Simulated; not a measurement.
# AlF2 on Cu (100), part 2 of 3

This session takes Cu and sets out to cut and relax a (100) slab, then compare the adsorption sites of AlF2.

DFT PBE+D3(BJ), scalar-relativistic, plane waves, PAW. Earlier steps stand in the parts before.

**4. AlF2 put at a top (Cu) site**

Contents of input.yaml:

```yaml
crystal:
  lattice:
    - [5.0393684365, 0.0, 0.0]
    - [0.0, 5.0393684365, 0.0]
    - [0.0, 0.0, 25.1750573916]
  atoms:
    - { symbol: Cu, position: [0.25, 0.25, 0.3376357745] }
    - { symbol: Cu, position: [0.25, 0.75, 0.3376357745] }
    - { symbol: Cu, position: [0.75, 0.25, 0.3376357745] }
    - { symbol: Cu, position: [0.75, 0.75, 0.3376357745] }
    - { symbol: Cu, position: [0.5, 0.5, 0.4084076408] }
    - { symbol: Cu, position: [0.5, 0.0, 0.4084076408] }
    - { symbol: Cu, position: [0.0, 0.5, 0.4084076408] }
    - { symbol: Cu, position: [0.0, 0.0, 0.4084076408] }
    - { symbol: Cu, position: [0.75, 0.75, 0.4803130447] }
    - { symbol: Cu, position: [0.75, 0.25, 0.4803130447] }
    - { symbol: Cu, position: [0.25, 0.75, 0.4803130447] }
    - { symbol: Cu, position: [0.25, 0.25, 0.4803130447] }
    - { symbol: Cu, position: [0.0, 0.0, 0.5508247765] }
    - { symbol: Cu, position: [0.0, 0.5, 0.5508247765] }
    - { symbol: Cu, position: [0.5, 0.0, 0.5508247765] }
    - { symbol: Cu, position: [0.5, 0.5, 0.5508247765] }
    - { symbol: Al, position: [0.0, 0.0, 0.6517182903] }
    - { symbol: F, position: [-0.2847422967, 0.0174136639, 0.6846874306] }
    - { symbol: F, position: [0.2847422967, -0.0174136639, 0.6846874306] }
basis:
  ecutwfc: 420
kpoints:
  mp_grid: { grid: [6, 6, 1] }
hamiltonian:
  xc: pbe
  dispersion: d3bj
scf:
  occupations: { method: gaussian, width: 0.1 }
output:
  forces: true
  eigenvalues: true
  write_density: true
  write_potential: true
  elf: true
  volumetric_format: npy
relax:
  adjacent_minimum: "off"
  f_tol: 0.03
  max_steps: 70
  constraints: [{ sites: [0, 1, 2, 3, 4, 5, 6, 7] }]
efield:
  axis: 3
  dipole_correction: true
  ramp_width: 0.04
```

Launch:

```bash
> dft run input.yaml --threads 4 --pin off --max-ram 10240MiB --backend cpu --events-out ev --progress --plain --runs-dir out
```

Standard output:

```text
Warning: RAYON_NUM_THREADS=4 ignored (pool sized by the plan → 4); use --threads N
Engine: dft, x86_64-unknown-linux-gnu
Pseudopotentials: kind: paw
Pseudopotential: Cu, paw, valence charge 19, recommended cutoff 420 eV (normal), Cu.paw
Pseudopotential: Al, paw, valence charge 3, recommended cutoff 420 eV (normal), Al.paw
Pseudopotential: F, paw, valence charge 7, recommended cutoff 420 eV (normal), F.paw
Functional definition: PBE
  parameter kappa = 0.804
  parameter beta = 0.06672455060314922
  exchange = pbe_x(kappa = kappa, mu = beta*pi^2/3)
  correlation = pbe_c(beta = beta)
Crystal: 19 atoms, lattice volume = 639.326 Å³
Basis set: ecut = 420 eV, 12513 PW (Γ), exchange–correlation on 72×72×360 points (8 copies of the dense FFT grid, shifted against one another)
Bands: 193, of which v1, the nominal top of the filled ones, is band 161 counted from 1 (160 counted from 0)
Symmetry: 2 space group operations
Space group: P2 (ITA 3), of the structure as read, at distance tolerance 8.6e-5 Å
k-points: 20 of 36
Non-local potential: Cu, projectors of the file, l = 0: 3, l = 1: 2, l = 2: 3, l = 3: 1
Non-local potential: Al, projectors of the file, l = 0: 2, l = 1: 2, l = 2: 1
Non-local potential: F, projectors of the file, l = 0: 2, l = 1: 2, l = 2: 1
PAW form: soft (Blöchl's): semilocal exchange-correlation on the pseudo side does not see the compensation charge
PAW one-centre angular grid: Cu, 590 points (default); XC on 64 Gauss nodes
PAW one-centre angular grid: Al, 110 points (default); XC on 64 Gauss nodes
PAW one-centre angular grid: F, 110 points (default); XC on 64 Gauss nodes
Initial density: superposition of atomic densities (neutral atoms: chi_scale 0, normalization atom), corrected by the library's trained network
Initial wavefunctions: pseudopotential atomic-orbital guess
Functional: x = pbe(κ = 0.804, μ = 0.2195149727645171), c = pbe(β = 0.06672455060314922)
SCF iter   1: F=—  HF=-108161.352125 eV  |F-HF|=—  |Δ(HF+E_count)|=         —  Δρ=3.02e-3  dr2=2.34e-1  ethr=1.77e-3  p=-0.215 e·Å  D=-6.07e-2 V/Å  ΔV_dip=1.53 eV  dr2_dipole=6.52e-2  V_vac-E_F(+/−)=5.99/4.46 eV  ⟨swp⟩=9.2  Hψ=18739  notcnv=0  defer=268
efield: sawtooth ramp at fractional position 0.9912 (placed from the atoms, in the widest stretch of the axis that holds none; the zero of the levels goes with the place), width 0.0400; the density the first Hamiltonian is built on has a dipole p = -0.215 e·Å; the dipole correction subtracts the counter field D = -6.07e-2 V/Å, which shifts the + side's vacuum level by +1.53 eV against the − side's; the planar-averaged density in the ramp window peaks in size at 3.8e-5 e/Å³
preconditioner: auto → LDOS  [metal: Δε(μ)=0.013 eV  Ē_g=8.708 eV  σ=0.100 eV  W_gap=0.08  n_scr=138 (ndim 8)  ℏωp=20.4 eV  f_vac=0.605  D(μ)=5.44/eV (n_scr^D=8)  β→1.0]
SCF iter   2: F=—  HF=-108161.359645 eV  |F-HF|=—  |Δ(HF+E_count)|=   7.52e-3  Δρ=4.73e-3  dr2=1.06e-1  ethr=7.28e-5  p=-0.272 e·Å  D=-7.71e-2 V/Å  ΔV_dip=1.94 eV  dr2_dipole=2.29e-3  V_vac-E_F(+/−)=6.44/4.50 eV  ⟨swp⟩=2.1  Hψ=6427  notcnv=0  defer=465
SCF iter   3: F=—  HF=-108161.348125 eV  |F-HF|=—  |Δ(HF+E_count)|=   1.15e-2  Δρ=2.53e-3  dr2=2.41e-2  ethr=3.31e-5  p=-0.270 e·Å  D=-7.65e-2 V/Å  ΔV_dip=1.93 eV  dr2_dipole=1.84e-4  V_vac-E_F(+/−)=6.43/4.51 eV  ⟨swp⟩=2.0  Hψ=6452  notcnv=0  defer=465
SCF iter   4: F=—  HF=-108161.343649 eV  |F-HF|=—  |Δ(HF+E_count)|=   4.48e-3  Δρ=3.72e-4  dr2=1.07e-3  ethr=7.51e-6  p=-0.273 e·Å  D=-7.73e-2 V/Å  ΔV_dip=1.95 eV  dr2_dipole=7.08e-5  V_vac-E_F(+/−)=6.44/4.50 eV  ⟨swp⟩=3.0  Hψ=5712  notcnv=0  defer=465
SCF iter   5: F=—  HF=-108161.343586 eV  |F-HF|=—  |Δ(HF+E_count)|=   6.29e-5  Δρ=3.59e-4  dr2=5.63e-4  ethr=3.34e-7  p=-0.274 e·Å  D=-7.76e-2 V/Å  ΔV_dip=1.95 eV  dr2_dipole=1.98e-6  V_vac-E_F(+/−)=6.45/4.50 eV  ⟨swp⟩=2.9  Hψ=7314  notcnv=0  defer=458
SCF iter   6: F=—  HF=-108161.343542 eV  |F-HF|=—  |Δ(HF+E_count)|=   4.42e-5  Δρ=7.25e-5  dr2=2.69e-5  ethr=1.75e-7  p=-0.275 e·Å  D=-7.78e-2 V/Å  ΔV_dip=1.96 eV  dr2_dipole=3.65e-8  V_vac-E_F(+/−)=6.46/4.50 eV  ⟨swp⟩=2.1  Hψ=5786  notcnv=0  defer=454
SCF iter   7: F=-108161.343579 eV  HF=-108161.343573 eV  |F-HF|=6.59e-6  |Δ(HF+E_count)|=   3.10e-5  Δρ=3.71e-5  dr2=6.48e-6  ethr=7.01e-9  p=-0.275 e·Å  D=-7.78e-2 V/Å  ΔV_dip=1.96 eV  dr2_dipole=1.16e-8  V_vac-E_F(+/−)=6.46/4.50 eV  ⟨swp⟩=27.1  Hψ=47521  notcnv=0
SCF 1 converged in 7 iterations: F = -108161.343579 eV  dr2 = 6.48e-6
relax step   1: F+E_penalty+E_count = -108161.34357920 eV  Δ(F+E_penalty+E_count) = +0.000e0 eV  max|allowed force component| = 1.465e0 eV/Å  Δτ_max = 0.0000 Å  (7 SCF iters, dr2 threshold 2.25e-5 eV, accepted)
[... from here on, the SCF cycles and remarks between the steps are left out ...]
relax step   2: F+E_penalty+E_count = -108161.60752890 eV  Δ(F+E_penalty+E_count) = -2.639e-1 eV  max|allowed force component| = 6.620e-1 eV/Å  Δτ_max = 0.1944 Å  (7 SCF iters, dr2 threshold 1.00e-4 eV, accepted)
relax step   3: F+E_penalty+E_count = -108161.75702675 eV  Δ(F+E_penalty+E_count) = -1.495e-1 eV  max|allowed force component| = 3.090e-1 eV/Å  Δτ_max = 0.1933 Å  (7 SCF iters, dr2 threshold 2.74e-5 eV, accepted)
relax step   4: F+E_penalty+E_count = -108161.86879943 eV  Δ(F+E_penalty+E_count) = -1.118e-1 eV  max|allowed force component| = 5.053e-1 eV/Å  Δτ_max = 0.1955 Å  (7 SCF iters, dr2 threshold 1.95e-5 eV, accepted)
relax step   5: F+E_penalty+E_count = -108161.94770061 eV  Δ(F+E_penalty+E_count) = -7.890e-2 eV  max|allowed force component| = 2.639e-1 eV/Å  Δτ_max = 0.1981 Å  (6 SCF iters, dr2 threshold 5.56e-5 eV, accepted)
relax step   6: F+E_penalty+E_count = -108161.98791902 eV  Δ(F+E_penalty+E_count) = -4.022e-2 eV  max|allowed force component| = 5.221e-2 eV/Å  Δτ_max = 0.2000 Å  (7 SCF iters, dr2 threshold 1.90e-5 eV, accepted)
relax step   7: F+E_penalty+E_count = -108161.99709751 eV  Δ(F+E_penalty+E_count) = -9.178e-3 eV  max|allowed force component| = 3.157e-2 eV/Å  Δτ_max = 0.1381 Å  (11 SCF iters, accepted)
relax step   8: F+E_penalty+E_count = -108161.99779518 eV  Δ(F+E_penalty+E_count) = -6.977e-4 eV  max|allowed force component| = 1.821e-2 eV/Å  Δτ_max = 0.0716 Å  (8 SCF iters, accepted)
WARN: The output density's exchange-correlation potential varies sharply where the density is thin. Do not read a vacuum level from v_tot or v_xc, or from such a field of the output density. On a cell that repeats whose density bears no net charge and no dipole along the vacuum's axis use v_es (v_loc + v_h of the components); under efield.dipole_correction with no amplitude use v_es + v_field, which holds any external_charges[].barrier, or the levels of the report's work_function block, which leave it out; under a non-zero efield.amplitude the vacuum is tilted and has no level; on a cell that repeats and bears such a dipole with no correction it is tilted too, and efield.dipole_correction with no amplitude gives each side of its ramp a level where efield: is served; in a cell that repeats whose density bears a net charge (total_charge, or a fill off its count) it is curved and has none; of a slab under crystal.periodic whose density bears no net charge use v_es, which has a level on each side, short of where the two are joined; of another it falls or rises all the way out and has none; of a slab beside external_charges read slab_vacuum_level instead, which it has where they leave it neutral. The grid or the basis barely resolves most such structure, and the values can differ between equally converged runs; as a rule a tighter scf.convergence.dr2_threshold does not remove it. Where the density itself ripples (under the LDA too) a higher basis.ecutwfc lessens it. The files hold the spikes' plane waves up to the density's cutoff. Files: v_tot_of_output_density and the like, and their columns of v_z.tsv (output.write_potential); v_xc_of_output_density and the like, and their columns of v_comp_z.tsv (output.write_potential_components). Measured: with its Gaussian average of σ = 0.25 Å subtracted twice, the exchange-correlation potential is over 0.1 eV at 204 of the grid points where the equally averaged density (valence and model cores) is under 1e-3 e/Å³, and 0.589 eV at the most among them, at an averaged density of 1.0e-3 e/Å³. The input density's (outcome.potential() and, of a run that writes arrays, v_tot and v_xc) is over 0.1 eV, so measured, at 185 points of its own thin density, 0.588 eV at the most. See output.write_potential in the manual, Limitations
SCF converged after 8 iterations
Free energy (F): -108161.997795 eV
Harris-Foulkes:  -108161.997795 eV  (|F-HF|=5.23e-8)
Internal energy: -108161.977306 eV  (E = F + TS)
E sigma→0 (E₀):  -108161.987550 eV
Entropy (-TS):   -0.020489 eV (-1.078 meV/atom)
Fermi energy:    1.690284 eV
Dipole field:    D = -0.079048 V/Å  (p = -0.279289 e·Å, saw-weighted, corrected)
Work function:   Φ+ = 6.4962 eV   Φ− = 4.5062 eV
Levels:          The Fermi level and band energies are counted from a zero that moves with the ramp; work functions are not
--- Per-component energies (eV) ---
  E_band       = -10430.578082
  E_kinetic    = 5234.945645
  E_local      = -790300.146202  (includes V_loc(G=0)·N_el)
  E_nonlocal   = 6412.267418
  E_hartree    = 388863.140932
  E_xc         = -1624.652865
  E_vxc        = -2071.962203  (∫ρ·V_xc dr)
  E_paw        = -27491.423916  (= ΣΔE_a)
  E_vpaw       = -7396.688684  (= ΣTr[D̂ρ^β])
  E_aug_tail   = 0.008391  (compensation charges beyond the density's cutoff)
  E_efield     = 0.011039  (sawtooth field / dipole correction)
  E_vefield    = -35.225862  (∫n·V_field dr)
  E_ewald      = 310751.084120
  E_disp       = -7.211867  (pairwise vdW)
  E_smearing   = -0.020489  (= −TS)
  E_closure    = 0.000000  (closes the sum)
  Σ components = -108161.997795   (vs F -108161.997795, Δ=0.00e0)
--- Forces (eV/Å), atoms counted from 1 ---
  atom   1  Cu     0.05075868     0.05122990     0.07072749
  atom   2  Cu     0.04961198    -0.05005570     0.05526819
  atom   3  Cu    -0.04961198     0.05005570     0.05526819
  atom   4  Cu    -0.05075868    -0.05122990     0.07072749
  atom   5  Cu     0.00000000     0.00000000    -0.23350219
  atom   6  Cu     0.00000000     0.00000000    -0.04222711
  atom   7  Cu     0.00000000     0.00000000    -0.04229867
  atom   8  Cu     0.00000000     0.00000000     0.06706320
  atom   9  Cu    -0.00013019    -0.00292467     0.00080860
  atom  10  Cu    -0.00005600     0.00351508    -0.00008334
  atom  11  Cu     0.00005600    -0.00351508    -0.00008334
  atom  12  Cu     0.00013019     0.00292467     0.00080860
  atom  13  Cu     0.00000000     0.00000000    -0.01109849
  atom  14  Cu     0.00000000     0.00000000    -0.00150651
  atom  15  Cu     0.00000000     0.00000000     0.00340197
  atom  16  Cu     0.00000000     0.00000000     0.00092361
  atom  17  Al     0.00000000     0.00000000     0.01820844
  atom  18  F     -0.00402637    -0.00260729    -0.00617270
  atom  19  F      0.00402637     0.00260729    -0.00617270
  max |Σ_I F_I| component: 6.07e-5 eV/Å
--- Band table (eV; the first three rows and the last of 20) ---
  k-point 0: bands = ["-111.1959", "-111.0283", "-111.0169", "-110.9952", "-110.9938", "-110.9764", "-110.9748", "-110.9624", "-110.9614", "-110.5431", "-110.5403", "-110.5248", "-110.5192", "-110.5191", "-110.5135", "-110.4714", "-68.6876", "-68.5095", "-68.4977", "-68.4230", "-68.4203", "-68.4175", "-68.4146", "-68.4136", "-68.4134", "-68.4019", "-68.3796", "-68.3775", "-68.3727", "-68.3626", "-68.3551", "-68.3548", "-68.3486", "-68.3350", "-68.3292", "-68.3268", "-68.3227", "-68.3204", "-68.3162", "-68.3160", "-68.3151", "-68.3123", "-68.3119", "-67.9647", "-67.9624", "-67.9615", "-67.9496", "-67.9491", "-67.9464", "-67.9335", "-67.9312", "-67.8910", "-67.8874", "-67.8871", "-67.8850", "-67.8817", "-67.8757", "-67.8716", "-67.8667", "-67.8658", "-67.8651", "-67.8633", "-67.8615", "-67.8131", "-21.6542", "-21.4581", "-7.4011", "-5.7937", "-4.5256", "-3.7925", "-3.4728", "-3.4338", "-3.4298", "-3.4270", "-3.4191", "-3.3078", "-3.1502", "-3.1289", "-2.9029", "-2.8415", "-2.7241", "-2.7193", "-2.7117", "-2.7036", "-2.6799", "-2.6779", "-2.6054", "-2.5921", "-2.4075", "-2.3639", "-2.3192", "-2.2342", "-2.0555", "-2.0431", "-1.7749", "-1.7045", "-1.6407", "-1.6398", "-1.6263", "-1.5802", "-1.5573", "-1.5140", "-1.4764", "-1.4328", "-1.4283", "-1.3060", "-1.2914", "-1.2889", "-1.2393", "-1.2183", "-1.2168", "-1.1864", "-1.1751", "-1.1432", "-1.0174", "-1.0161", "-0.9740", "-0.9057", "-0.7695", "-0.7597", "-0.7529", "-0.7062", "-0.6999", "-0.6985", "-0.6245", "-0.4428", "-0.4023", "-0.3494", "-0.3272", "-0.2983", "-0.2426", "-0.2246", "-0.2033", "-0.1711", "-0.1570", "-0.1547", "-0.1542", "-0.0886", "-0.0880", "-0.0713", "-0.0685", "-0.0269", "0.0576", "0.0660", "0.0669", "0.1025", "0.1143", "0.1468", "0.1976", "0.1978", "0.1980", "0.2094", "0.2121", "0.4833", "0.5648", "0.6166", "1.2236", "1.2505", "1.3205", "1.3456", "1.4844", "1.5778", "1.6355", "1.6390", "2.2416", "3.9942", "4.1346", "4.1443", "4.8230", "5.0853", "5.1131", "5.8541", "5.9248", "6.1754", "6.3240", "6.5832", "7.3111", "7.5052", "7.5735", "7.6703", "8.1853", "8.2511", "8.9790", "9.1881", "9.2383", "9.3288", "9.3879", "9.6771", "9.9424", "9.9829", "10.0910", "10.2482", "10.2719"]
[... 3 lines left out ...]
--- Relaxed structure (8 steps of the walk, 8 accepted, 0 SCFs on fresh bases) ---
  F+E_penalty+E_count = -108161.99779518 eV   max|allowed force component| = 1.821e-2 eV/Å
  atoms:
    - { symbol: Cu, position: [0.25, 0.25, 0.3376357745] }
    - { symbol: Cu, position: [0.25, 0.75, 0.3376357745] }
    - { symbol: Cu, position: [0.75, 0.25, 0.3376357745] }
    - { symbol: Cu, position: [0.75, 0.75, 0.3376357745] }
    - { symbol: Cu, position: [0.5, 0.5, 0.4084076408] }
    - { symbol: Cu, position: [0.5, 0.0, 0.4084076408] }
    - { symbol: Cu, position: [0.0, 0.5, 0.4084076408] }
    - { symbol: Cu, position: [0.0, 0.0, 0.4084076408] }
    - { symbol: Cu, position: [0.7474168628275735, 0.7474152251942499, 0.48023871412774116] }
    - { symbol: Cu, position: [0.7474696426561691, 0.2524897115500204, 0.4797308573851707] }
    - { symbol: Cu, position: [0.2525303573438309, 0.7475102884499796, 0.4797308573851707] }
    - { symbol: Cu, position: [0.2525831371724266, 0.2525847748057502, 0.48023871412774116] }
    - { symbol: Cu, position: [0.0, 0.0, 0.5465062328984188] }
    - { symbol: Cu, position: [0.0, 0.5, 0.5532102402665193] }
    - { symbol: Cu, position: [0.5, 0.0, 0.5531791525572575] }
    - { symbol: Cu, position: [0.5, 0.5, 0.5516922519439902] }
    - { symbol: Al, position: [0.0, 0.0, 0.6383701246002548] }
    - { symbol: F, position: [-0.20061022070451298, 0.20580133308836218, 0.6707385969620911] }
    - { symbol: F, position: [0.20061022070451298, -0.20580133308836218, 0.6707385969620911] }
```

Run time: 22 min. Hardware: 4 threads of Intel Xeon at 2.50GHz (Skylake/Cascade Lake), shared host; peak memory 3.5 GiB.

Step by step:

| step | energy from step 1 (eV/cell) | largest force component (eV/Å) |
| --- | --- | --- |
| 1 | 0.0000 | 1.4655 |
| 2 | -0.2640 | 0.6620 |
| 3 | -0.4134 | 0.3090 |
| 4 | -0.5252 | 0.5053 |
| 5 | -0.6041 | 0.2639 |
| 6 | -0.6443 | 0.0522 |
| 7 | -0.6535 | 0.0316 |
| 8 | -0.6542 | 0.0182 |

Step 1 is the start.

From the log: work function 6.50 eV (top face), 4.51 eV (bottom face); dipole along +c -0.279 e·Å per cell.

Density in a lattice plane of the grid's cell (edges 5.04 and 25.18 Å, at 0.000 of the third edge), which holds Cu and Al.

Ten even steps from ' ' (0.00 e/Å³) to '@' (61.21 e/Å³):
```
            
            
            
            
            
            
            
            
@@    @@    
            
            
##    ##    
            
            
            
            
            
            
            
            
```
Columns run along the first of these edges and rows up along the second, over one cell in 6 and 20 even steps from the bottom left corner. Atoms in the plane (fractional): Cu at (0.50, 0.41), Cu at (0.00, 0.41), Cu at (0.00, 0.55), Cu at (0.50, 0.55), Al at (0.00, 0.64).

ELF in the same plane.

Ten even steps from '0' (0.00) to '9' (0.91):
```
000000
000000
000000
000000
000000
021012
042024
871117
921912
132223
122122
811811
322222
222222
000000
000000
000000
000000
000000
000000
```
Columns run along the first of these edges and rows up along the second, over one cell in 6 and 20 even steps from the bottom left corner. Atoms in the plane (fractional): Cu at (0.50, 0.41), Cu at (0.00, 0.41), Cu at (0.00, 0.55), Cu at (0.50, 0.55), Al at (0.00, 0.64).

Both are smooth fields of the valence electrons: close to the nuclei they are not physical.


[end of part 2 of 3]
